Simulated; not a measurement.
# C₄H₁₂OSi: one molecule under many settings

Aim: run C₄H₁₂OSi under a spread of inputs, and see what each costs and gives.

Computed with an electronic-structure code, Gaussian basis. Level: the settings change from run to run.

1 further run of the same task is left out (it didn't finish). Runs told in other sessions of the task aren't counted.

## 1. The geometry

An earlier PBE0-D4 in a triple-zeta def2 set relaxation fixed the geometry.

SMILES `CC(C)(C)O[SiH3]`, 18 atoms, charge 0, spin multiplicity 1.

Atoms are counted from 1 here; the program's logs count them from 0.

Bond lengths: C1–C2 1.521 Å, C1–H7 1.092 Å, C1–H8 1.093 Å, C1–H9 1.092 Å, C2–C3 1.519 Å, C2–C4 1.521 Å, C2–O5 1.430 Å, C3–H10 1.092 Å, C3–H11 1.092 Å, C3–H12 1.092 Å, C4–H13 1.092 Å, C4–H14 1.092 Å, C4–H15 1.093 Å, O5–Si6 1.637 Å, Si6–H16 1.490 Å, Si6–H17 1.482 Å, Si6–H18 1.490 Å. Angles: C2–C1–H7 110.3°, C2–C1–H8 111.2°, C2–C1–H9 110.5°, H7–C1–H8 108.3°, H7–C1–H9 108.5°, H8–C1–H9 107.9°, C1–C2–C3 110.5°, C1–C2–C4 110.8°, C1–C2–O5 109.7°, C3–C2–C4 110.5°, C3–C2–O5 105.5°, C4–C2–O5 109.7°, C2–C3–H10 110.2°, C2–C3–H11 110.8°, C2–C3–H12 110.2°, H10–C3–H11 108.7°, H10–C3–H12 108.3°, H11–C3–H12 108.7° and more.

## 2. revPBE0/def2-TZVPD

This run has unrestricted orbitals, high accuracy.

The input, in.yaml:

```yaml
crystal:
  periodic: [false, false, false]
  atoms:
    - {symbol: C, position_ang: [0.080617, -1.541435, 0.092048]}
    - {symbol: C, position_ang: [0.374802, -0.082745, -0.224348]}
    - {symbol: C, position_ang: [1.860522, 0.120441, -0.465100]}
    - {symbol: C, position_ang: [-0.428832, 0.381070, -1.429942]}
    - {symbol: O, position_ang: [0.056141, 0.729103, 0.908822]}
    - {symbol: Si, position_ang: [-1.375412, 0.963678, 1.667685]}
    - {symbol: H, position_ang: [0.623857, -1.852591, 0.986693]}
    - {symbol: H, position_ang: [-0.986582, -1.701832, 0.264870]}
    - {symbol: H, position_ang: [0.385775, -2.181737, -0.738448]}
    - {symbol: H, position_ang: [2.069659, 1.173801, -0.660925]}
    - {symbol: H, position_ang: [2.198350, -0.468096, -1.320796]}
    - {symbol: H, position_ang: [2.429604, -0.184236, 0.415216]}
    - {symbol: H, position_ang: [-0.249855, 1.441285, -1.620358]}
    - {symbol: H, position_ang: [-0.142781, -0.183539, -2.320003]}
    - {symbol: H, position_ang: [-1.500565, 0.236612, -1.271301]}
    - {symbol: H, position_ang: [-1.939758, -0.299566, 2.220381]}
    - {symbol: H, position_ang: [-1.088549, 1.902247, 2.777821]}
    - {symbol: H, position_ang: [-2.404292, 1.558838, 0.769484]}
basis:
  gaussian: {orbitals: def2-TZVPD}
magnetization: {spin_polarized: true, initial_magnetization: 0}
hamiltonian: {xc: {name: revPBE0}}
accuracy: high
output: {forces: true}
```

On the command line:

```console
$ dft run in.yaml --threads 4 --pin off --events-out ev --progress --plain --max-ram 11315MiB
```

Output, shortened:

```text
Functional definition: revPBE0
  name "revPBE0"
  cite "Zhang & Yang, Phys. Rev. Lett. 80, 890 (1998) doi:10.1103/PhysRevLett.80.890"
  cite "Adamo & Barone, J. Chem. Phys. 110, 6158 (1999) doi:10.1063/1.478522"
  cite "Perdew, Burke & Ernzerhof, Phys. Rev. Lett. 77, 3865 (1996) doi:10.1103/PhysRevLett.77.3865"
[...]
5703 factors; integrals over basis functions are off by at most 4.0e-9 eV
[...]
mean field -14267.93942879 eV, -524.3371028512 hartree, gradient 5.3e-8 eV, S^2 0.000000; 0 other end points of the search recorded, 0 dependent functions left out
[...]
reference -14267.93943436 eV, -524.3371030560 hartree; 29, 29 occupied and 310, 310 virtual orbitals, 5703 factors
Total energy: -14267.93943436 eV, -524.3371030560 hartree
Atom 0 at     0.080617    -1.541435     0.092048 Å, force    -0.026558    -0.163872     0.028487 eV/Å
Atom 1 at     0.374802    -0.082745    -0.224348 Å, force     0.003137    -0.013873    -0.019101 eV/Å
Atom 2 at     1.860522     0.120441    -0.465100 Å, force     0.164732     0.021049    -0.028396 eV/Å
Atom 3 at    -0.428832     0.381070    -1.429942 Å, force    -0.082661     0.047504    -0.139152 eV/Å
Atom 4 at     0.056141     0.729103     0.908822 Å, force     0.057211     0.085855     0.090844 eV/Å
Atom 5 at    -1.375412     0.963678     1.667685 Å, force    -0.131493     0.047834     0.102863 eV/Å
Atom 6 at     0.623857    -1.852591     0.986693 Å, force     0.005863    -0.025793     0.011834 eV/Å
Atom 7 at    -0.986582    -1.701832     0.264870 Å, force    -0.004346    -0.024614    -0.001076 eV/Å
Atom 8 at     0.385775    -2.181737    -0.738448 Å, force     0.001734    -0.026260    -0.007671 eV/Å
Atom 9 at     2.069659     1.173801    -0.660925 Å, force     0.023874     0.016225    -0.007392 eV/Å
Atom 10 at     2.198350    -0.468096    -1.320796 Å, force     0.023346    -0.004980    -0.014101 eV/Å
Atom 11 at     2.429604    -0.184236     0.415216 Å, force     0.028865    -0.002346     0.007252 eV/Å
Atom 12 at    -0.249855     1.441285    -1.620358 Å, force    -0.005668     0.017243    -0.022420 eV/Å
Atom 13 at    -0.142781    -0.183539    -2.320003 Å, force    -0.004755    -0.001964    -0.026870 eV/Å
Atom 14 at    -1.500565     0.236612    -1.271301 Å, force    -0.011238     0.001686    -0.021724 eV/Å
Atom 15 at    -1.939758    -0.299566     2.220381 Å, force    -0.017101    -0.009429     0.021554 eV/Å
Atom 16 at    -1.088549     1.902247     2.777821 Å, force    -0.001519     0.018306     0.024159 eV/Å
Atom 17 at    -2.404292     1.558838     0.769484 Å, force    -0.023425     0.017430     0.000908 eV/Å
Dipole moment:     0.027756    -0.179034    -0.236632 e Å
```

Wall time 64 s (4 threads of Arm Neoverse V2, shared host); peak memory 4.7 GiB.

Largest force 0.174 eV/Å, dipole 1.43 D, ⟨S²⟩ 0.000.

## 3. RPBE/aug-cc-pVDZ

This run has charge +1, multiplicity 2, coordinates scaled by 1.25, a grid of angular degree 23, D4 dispersion.

The input, in.yaml:

```yaml
crystal:
  periodic: [false, false, false]
  atoms:
    - {symbol: C, position_ang: [0.100771, -1.926794, 0.115060]}
    - {symbol: C, position_ang: [0.468502, -0.103431, -0.280435]}
    - {symbol: C, position_ang: [2.325653, 0.150551, -0.581375]}
    - {symbol: C, position_ang: [-0.536040, 0.476337, -1.787428]}
    - {symbol: O, position_ang: [0.070176, 0.911379, 1.136028]}
    - {symbol: Si, position_ang: [-1.719265, 1.204598, 2.084606]}
    - {symbol: H, position_ang: [0.779821, -2.315738, 1.233366]}
    - {symbol: H, position_ang: [-1.233227, -2.127290, 0.331088]}
    - {symbol: H, position_ang: [0.482218, -2.727172, -0.923060]}
    - {symbol: H, position_ang: [2.587074, 1.467251, -0.826157]}
    - {symbol: H, position_ang: [2.747937, -0.585120, -1.650995]}
    - {symbol: H, position_ang: [3.037005, -0.230294, 0.519020]}
    - {symbol: H, position_ang: [-0.312319, 1.801606, -2.025448]}
    - {symbol: H, position_ang: [-0.178477, -0.229423, -2.900004]}
    - {symbol: H, position_ang: [-1.875706, 0.295764, -1.589126]}
    - {symbol: H, position_ang: [-2.424698, -0.374457, 2.775476]}
    - {symbol: H, position_ang: [-1.360686, 2.377809, 3.472276]}
    - {symbol: H, position_ang: [-3.005365, 1.948547, 0.961855]}
basis:
  gaussian: {orbitals: aug-cc-pVDZ, final_grid: {core_spheres: 8, valence_spheres: 7, degree: 23}}
total_charge: 1
magnetization: {spin_polarized: true, initial_magnetization: 1}
hamiltonian: {xc: {name: RPBE}, dispersion: d4}
output: {forces: true}
```

Same command.

Output, shortened:

```text
Functional definition: RPBE
  name "RPBE"
  cite "Hammer, Hansen & Nørskov, Phys. Rev. B 59, 7413 (1999) doi:10.1103/PhysRevB.59.7413"
  cite "Perdew, Burke & Ernzerhof, Phys. Rev. Lett. 77, 3865 (1996) doi:10.1103/PhysRevLett.77.3865"
[...]
2214 factors; their error is unknown
[...]
mean field -14247.66661880 eV, -523.5920908257 hartree, gradient 2.5e-5 eV, S^2 0.756065; 6 other end points of the search recorded, 0 dependent functions left out
[...]
reference -14247.66672190 eV, -523.5920946143 hartree; 29, 28 occupied and 221, 222 virtual orbitals, 2214 factors
Total energy: -14248.80052133 eV, -523.6337609749 hartree
Atom 0 at     0.100771    -1.926794     0.115060 Å, force    -0.583557    -1.304471     0.614547 eV/Å
Atom 1 at     0.468502    -0.103431    -0.280435 Å, force     0.905605    -0.170540    -0.556387 eV/Å
[...]
Atom 8 at     0.482218    -2.727172    -0.923060 Å, force    -1.019580     2.767552     2.914920 eV/Å
Atom 9 at     2.587074     1.467251    -0.826157 Å, force    -0.984637    -3.958418     0.760734 eV/Å
Atom 10 at     2.747937    -0.585120    -1.650995 Å, force    -1.613027     2.105714     3.197267 eV/Å
Atom 11 at     3.037005    -0.230294     0.519020 Å, force    -2.326945     1.106286    -3.254507 eV/Å
Atom 12 at    -0.312319     1.801606    -2.025448 Å, force    -0.481110    -4.012341     0.951726 eV/Å
Atom 13 at    -0.178477    -0.229423    -2.900004 Å, force    -0.796776     1.906162     3.595178 eV/Å
Atom 14 at    -1.875706     0.295764    -1.589126 Å, force     4.072570     0.441069    -0.381847 eV/Å
Atom 15 at    -2.424698    -0.374457     2.775476 Å, force     1.179724     2.069373    -1.142542 eV/Å
Atom 16 at    -1.360686     2.377809     3.472276 Å, force    -0.279107    -1.784309    -2.196763 eV/Å
Atom 17 at    -3.005365     1.948547     0.961855 Å, force     1.976469    -1.118783     1.346532 eV/Å
Dipole moment:    -0.293059    -0.124326    -0.061071 e Å
```

Run time: 14 s. Hardware: 4 threads of Arm Neoverse V2, shared host.

Largest force 4.154 eV/Å, ⟨S²⟩ 0.756.

## 4. r2SCAN50/aug-cc-pVDZ

Options: atoms shaken by 0.15 Å, a point charge of -1.00 e beside it, D4 dispersion.

The input, in.yaml:

```yaml
crystal:
  periodic: [false, false, false]
  atoms:
    - {symbol: C, position_ang: [0.242895, -1.456523, 0.122147]}
    - {symbol: C, position_ang: [0.264669, -0.151518, -0.341988]}
    - {symbol: C, position_ang: [1.652647, 0.083026, -0.447463]}
    - {symbol: C, position_ang: [-0.650463, 0.592658, -1.556212]}
    - {symbol: O, position_ang: [0.007191, 0.960831, 0.899765]}
    - {symbol: Si, position_ang: [-1.451818, 0.924140, 1.668387]}
    - {symbol: H, position_ang: [0.932339, -2.053723, 1.058171]}
    - {symbol: H, position_ang: [-0.857179, -1.788104, 0.294889]}
    - {symbol: H, position_ang: [0.299097, -2.175607, -0.711932]}
    - {symbol: H, position_ang: [2.011256, 1.205683, -0.766483]}
    - {symbol: H, position_ang: [2.064700, -0.655888, -1.256427]}
    - {symbol: H, position_ang: [2.541032, 0.064473, 0.418587]}
    - {symbol: H, position_ang: [-0.637766, 1.617887, -1.603482]}
    - {symbol: H, position_ang: [-0.238300, -0.290699, -2.551418]}
    - {symbol: H, position_ang: [-1.649390, 0.137517, -1.133790]}
    - {symbol: H, position_ang: [-2.006949, -0.210612, 2.199514]}
    - {symbol: H, position_ang: [-0.768152, 1.791014, 3.140287]}
    - {symbol: H, position_ang: [-2.385012, 1.495796, 0.680063]}
basis:
  gaussian: {orbitals: aug-cc-pVDZ, point_charges: [{charge: -1.00, position_ang: [5.958, -0.944, -0.386]}]}
hamiltonian: {xc: {name: r2SCAN50}, dispersion: d4}
output: {forces: true}
```

Same command.

Output, shortened:

```text
Functional definition: r2SCAN50
  name "r2SCAN50"
  cite "Bursch, Neugebauer, Ehlert & Grimme, J. Chem. Phys. 156, 134105 (2022) doi:10.1063/5.0086040"
  cite "Furness, Kaplan, Ning, Perdew & Sun, J. Phys. Chem. Lett. 11, 8208 (2020) doi:10.1021/acs.jpclett.0c02405"
  cite "Furness, Kaplan, Ning, Perdew & Sun, J. Phys. Chem. Lett. 11, 9248 (2020) doi:10.1021/acs.jpclett.0c03077"
  parent r2scan
[...]
2455 factors; integrals over basis functions are off by at most 6.3e-4 eV
[...]
mean field -14257.37141622 eV, -523.9487355528 hartree, gradient 5.9e-5 eV, S^2 0.000000; 0 other end points of the search recorded, 0 dependent functions left out
[...]
reference -14257.37144054 eV, -523.9487364463 hartree; 29, 29 occupied and 221, 221 virtual orbitals, 2455 factors
Total energy: -14257.52507417 eV, -523.9543823780 hartree
[...]
Atom 8 at     0.299097    -2.175607    -0.711932 Å, force     0.931496     0.505433    -0.139117 eV/Å
Atom 9 at     2.011256     1.205683    -0.766483 Å, force    -1.479667    -2.724861     0.082650 eV/Å
Atom 10 at     2.064700    -0.655888    -1.256427 Å, force    -0.447965     1.602351     1.354034 eV/Å
Atom 11 at     2.541032     0.064473     0.418587 Å, force    -3.366728    -0.933334    -1.648149 eV/Å
Atom 12 at    -0.637766     1.617887    -1.603482 Å, force     0.727210     2.257573    -0.294645 eV/Å
Atom 13 at    -0.238300    -0.290699    -2.551418 Å, force    -1.688725     3.769754     2.702665 eV/Å
Atom 14 at    -1.649390     0.137517    -1.133790 Å, force     1.332712     1.410687    -1.778960 eV/Å
Atom 15 at    -2.006949    -0.210612     2.199514 Å, force    -0.969365    -2.499168     0.850884 eV/Å
Atom 16 at    -0.768152     1.791014     3.140287 Å, force    -1.855435    -1.026222    -2.279579 eV/Å
Atom 17 at    -2.385012     1.495796     0.680063 Å, force    -0.629777     0.432373     0.351369 eV/Å
Dipole moment:     0.327958    -0.589684    -0.478791 e Å
```

Run time: 13 s. Hardware: 4 threads of Arm Neoverse V2, shared host; peak memory 1.2 GiB.

Largest force 11.204 eV/Å, dipole 3.97 D.

## 5. BLYP/ANO-RCC-VTZP

The input, in.yaml:

```yaml
crystal:
  periodic: [false, false, false]
  atoms:
    - {symbol: C, position_ang: [0.080617, -1.541435, 0.092048]}
    - {symbol: C, position_ang: [0.374802, -0.082745, -0.224348]}
    - {symbol: C, position_ang: [1.860522, 0.120441, -0.465100]}
    - {symbol: C, position_ang: [-0.428832, 0.381070, -1.429942]}
    - {symbol: O, position_ang: [0.056141, 0.729103, 0.908822]}
    - {symbol: Si, position_ang: [-1.375412, 0.963678, 1.667685]}
    - {symbol: H, position_ang: [0.623857, -1.852591, 0.986693]}
    - {symbol: H, position_ang: [-0.986582, -1.701832, 0.264870]}
    - {symbol: H, position_ang: [0.385775, -2.181737, -0.738448]}
    - {symbol: H, position_ang: [2.069659, 1.173801, -0.660925]}
    - {symbol: H, position_ang: [2.198350, -0.468096, -1.320796]}
    - {symbol: H, position_ang: [2.429604, -0.184236, 0.415216]}
    - {symbol: H, position_ang: [-0.249855, 1.441285, -1.620358]}
    - {symbol: H, position_ang: [-0.142781, -0.183539, -2.320003]}
    - {symbol: H, position_ang: [-1.500565, 0.236612, -1.271301]}
    - {symbol: H, position_ang: [-1.939758, -0.299566, 2.220381]}
    - {symbol: H, position_ang: [-1.088549, 1.902247, 2.777821]}
    - {symbol: H, position_ang: [-2.404292, 1.558838, 0.769484]}
basis:
  gaussian: {orbitals: ANO-RCC-VTZP}
hamiltonian: {xc: {name: BLYP}}
output: {forces: true}
```

Same command.

Output, shortened:

```text
Functional definition: BLYP
  name "BLYP"
  cite "Becke, Phys. Rev. A 38, 3098 (1988) doi:10.1103/PhysRevA.38.3098"
  cite "Lee, Yang & Parr, Phys. Rev. B 37, 785 (1988) doi:10.1103/PhysRevB.37.785"
[...]
2113 factors; their error is unknown
[...]
mean field -14289.05634321 eV, -525.1131351427 hartree, gradient 4.1e-5 eV, S^2 0.000000; 0 other end points of the search recorded, 0 dependent functions left out
[...]
reference -14289.05682133 eV, -525.1131527134 hartree; 29, 29 occupied and 323, 323 virtual orbitals, 2113 factors
Total energy: -14289.05682133 eV, -525.1131527134 hartree
Relativity: scalar
Atom 0 at     0.080617    -1.541435     0.092048 Å, force    -0.074791    -0.402139     0.071808 eV/Å
Atom 1 at     0.374802    -0.082745    -0.224348 Å, force     0.118700    -0.247020    -0.352435 eV/Å
[...]
Atom 8 at     0.385775    -2.181737    -0.738448 Å, force     0.029736    -0.116429    -0.088735 eV/Å
Atom 9 at     2.069659     1.173801    -0.660925 Å, force     0.065221     0.130198    -0.028605 eV/Å
Atom 10 at     2.198350    -0.468096    -1.320796 Å, force     0.080751    -0.062737    -0.106244 eV/Å
Atom 11 at     2.429604    -0.184236     0.415216 Å, force     0.107590    -0.029463     0.097886 eV/Å
Atom 12 at    -0.249855     1.441285    -1.620358 Å, force     0.003901     0.133041    -0.058636 eV/Å
Atom 13 at    -0.142781    -0.183539    -2.320003 Å, force     0.012960    -0.052685    -0.139058 eV/Å
Atom 14 at    -1.500565     0.236612    -1.271301 Å, force    -0.125442    -0.004206    -0.026796 eV/Å
Atom 15 at    -1.939758    -0.299566     2.220381 Å, force    -0.036780    -0.036135     0.035036 eV/Å
Atom 16 at    -1.088549     1.902247     2.777821 Å, force     0.011023     0.032569     0.038316 eV/Å
Atom 17 at    -2.404292     1.558838     0.769484 Å, force    -0.052763     0.029219    -0.015630 eV/Å
Dipole moment:     0.032398    -0.179153    -0.238279 e Å
```

It took 13 s on 4 threads of Arm Neoverse V2, shared host; peak memory 0.97 GiB.

Largest force 0.875 eV/Å, dipole 1.44 D.

## 6. HSE06/x2c-TZVPPall

This run has unrestricted orbitals, density fitting with def2-universal-jkfit, a grid of angular degree 47, finite nuclei, high accuracy.

in.yaml, as its differences from that of step 5:

```diff
@@ -22,4 +22,6 @@
 basis:
-  gaussian: {orbitals: ANO-RCC-VTZP}
-hamiltonian: {xc: {name: BLYP}}
+  gaussian: {orbitals: x2c-TZVPPall, fitting: {mean_field: def2-universal-jkfit}, final_grid: {core_spheres: 20, valence_spheres: 16, degree: 47}, nuclear_model: gaussian}
+magnetization: {spin_polarized: true, initial_magnetization: 0}
+hamiltonian: {xc: {name: HSE06}}
+accuracy: high
 output: {forces: true}
```

Launched as before.

Output, shortened:

```text
Functional definition: HSE06
  name "HSE06"
  cite "Heyd, Scuseria & Ernzerhof, J. Chem. Phys. 118, 8207 (2003) doi:10.1063/1.1564060"
  cite "Krukau, Vydrov, Izmaylov & Scuseria, J. Chem. Phys. 125, 224106 (2006) doi:10.1063/1.2404663"
  cite "Heyd & Scuseria, J. Chem. Phys. 120, 7274 (2004) doi:10.1063/1.1668634"
  cite "Ernzerhof & Perdew, J. Chem. Phys. 109, 3313 (1998) doi:10.1063/1.476928"
  cite "Perdew, Burke & Ernzerhof, Phys. Rev. Lett. 77, 3865 (1996) doi:10.1103/PhysRevLett.77.3865"
  parent pbe
[...]
  # The whole range is PBE's own exchange, as in plane waves. The composition of these papers is wPBEh.
[...]
721 factors; integrals over basis functions are off by at most 1.1e0 eV
721 factors; integrals over basis functions are off by at most 3.3e-10 eV
[...]
Atom 8 at     0.385775    -2.181737    -0.738448 Å, force    -0.006170     0.007348     0.017462 eV/Å
Atom 9 at     2.069659     1.173801    -0.660925 Å, force     0.000742    -0.021373     0.002127 eV/Å
Atom 10 at     2.198350    -0.468096    -1.320796 Å, force    -0.002833     0.012955     0.017286 eV/Å
Atom 11 at     2.429604    -0.184236     0.415216 Å, force    -0.006386     0.006018    -0.019645 eV/Å
Atom 12 at    -0.249855     1.441285    -1.620358 Å, force    -0.004017    -0.021665    -0.001878 eV/Å
Atom 13 at    -0.142781    -0.183539    -2.320003 Å, force    -0.007764     0.012984     0.012980 eV/Å
Atom 14 at    -1.500565     0.236612    -1.271301 Å, force     0.021156     0.005002    -0.007405 eV/Å
Atom 15 at    -1.939758    -0.299566     2.220381 Å, force    -0.000095     0.015226     0.000103 eV/Å
Atom 16 at    -1.088549     1.902247     2.777821 Å, force    -0.003376    -0.009831    -0.011258 eV/Å
Atom 17 at    -2.404292     1.558838     0.769484 Å, force     0.004662    -0.002582     0.014263 eV/Å
Dipole moment:     0.026707    -0.175198    -0.231421 e Å
```

Run time: 19 s. Hardware: 4 threads of Arm Neoverse V2, shared host; peak memory 1.7 GiB.

Largest force 0.043 eV/Å, dipole 1.40 D, ⟨S²⟩ 0.000.

## 7. wB97/STO-3G

This run has multiplicity 3, atoms shaken by 0.15 Å, relativity set to none, high accuracy.

The input, in.yaml:

```yaml
crystal:
  periodic: [false, false, false]
  atoms:
    - {symbol: C, position_ang: [-0.034284, -1.428475, -0.023042]}
    - {symbol: C, position_ang: [0.262518, -0.054220, -0.185933]}
    - {symbol: C, position_ang: [1.820436, 0.288549, -0.393420]}
    - {symbol: C, position_ang: [-0.465286, 0.495881, -1.493670]}
    - {symbol: O, position_ang: [0.118044, 0.693530, 0.780622]}
    - {symbol: Si, position_ang: [-1.479087, 0.872900, 1.822657]}
    - {symbol: H, position_ang: [0.643690, -1.660498, 1.114576]}
    - {symbol: H, position_ang: [-0.911601, -1.623952, 0.168697]}
    - {symbol: H, position_ang: [0.408483, -2.056205, -0.204425]}
    - {symbol: H, position_ang: [2.137727, 0.922703, -0.673509]}
    - {symbol: H, position_ang: [2.121157, -0.855801, -1.274110]}
    - {symbol: H, position_ang: [2.465946, -0.142769, 0.475579]}
    - {symbol: H, position_ang: [-0.236701, 1.372939, -1.499600]}
    - {symbol: H, position_ang: [0.072843, -0.338985, -2.006555]}
    - {symbol: H, position_ang: [-1.544898, 0.301298, -1.375982]}
    - {symbol: H, position_ang: [-1.798499, -0.162374, 1.981812]}
    - {symbol: H, position_ang: [-1.031119, 1.877040, 3.107350]}
    - {symbol: H, position_ang: [-2.354665, 1.581198, 0.966576]}
basis:
  gaussian: {orbitals: STO-3G}
magnetization: {spin_polarized: true, initial_magnetization: 2}
hamiltonian: {xc: {name: wB97}, pseudopotentials: {relativity: none}}
accuracy: high
output: {forces: true}
```

The command is unchanged.

Output, shortened:

```text
Functional definition: wB97
  name "wB97"
  cite "Chai & Head-Gordon, J. Chem. Phys. 128, 084106 (2008) doi:10.1063/1.2834918"
  cite "Becke, J. Chem. Phys. 107, 8554 (1997) doi:10.1063/1.475007"
[...]
  # The coefficients of nought are those of the uniform gas.
[...]
      + integral(e_c_pw_opposite_spin*poly(b97_u_opposite, 1, cos1, cos2, cos3, cos4))
1078 factors; integrals over basis functions are off by at most 5.4e-9 eV
463 factors; integrals over basis functions are off by at most 8.5e-10 eV
[...]
mean field -14070.55815426 eV, -517.0834748020 hartree, gradient 7.1e-8 eV, S^2 2.008409; 2 other end points of the search recorded, 0 dependent functions left out
[...]
reference -14070.55815344 eV, -517.0834747722 hartree; 30, 28 occupied and 16, 18 virtual orbitals, 1078 factors
Total energy: -14070.55815344 eV, -517.0834747722 hartree
[...]
Atom 8 at     0.408483    -2.056205    -0.204425 Å, force    16.956033   -24.059396   -11.479129 eV/Å
Atom 9 at     2.137727     0.922703    -0.673509 Å, force    14.325601    32.045126   -14.131178 eV/Å
Atom 10 at     2.121157    -0.855801    -1.274110 Å, force    -0.592773     5.356595     3.063820 eV/Å
Atom 11 at     2.465946    -0.142769     0.475579 Å, force    -1.842182     1.466575    -1.233262 eV/Å
Atom 12 at    -0.236701     1.372939    -1.499600 Å, force     3.457643    13.148672    -1.820507 eV/Å
Atom 13 at     0.072843    -0.338985    -2.006555 Å, force    -1.061747     1.928589    -2.088825 eV/Å
Atom 14 at    -1.544898     0.301298    -1.375982 Å, force     0.326003     0.175814    -0.393587 eV/Å
Atom 15 at    -1.798499    -0.162374     1.981812 Å, force    -5.929623   -17.628681     3.475255 eV/Å
Atom 16 at    -1.031119     1.877040     3.107350 Å, force    -1.680136    -2.853767    -2.867678 eV/Å
Atom 17 at    -2.354665     1.581198     0.966576 Å, force    -0.566935     0.244811    -0.294857 eV/Å
Dipole moment:     0.296709    -0.387131    -0.407017 e Å
```

It took 20 s on 4 threads of Arm Neoverse V2, shared host; peak memory 0.98 GiB.

Largest force 44.764 eV/Å, dipole 3.05 D, ⟨S²⟩ 2.008.

(Part 1 of 2 ends here.)
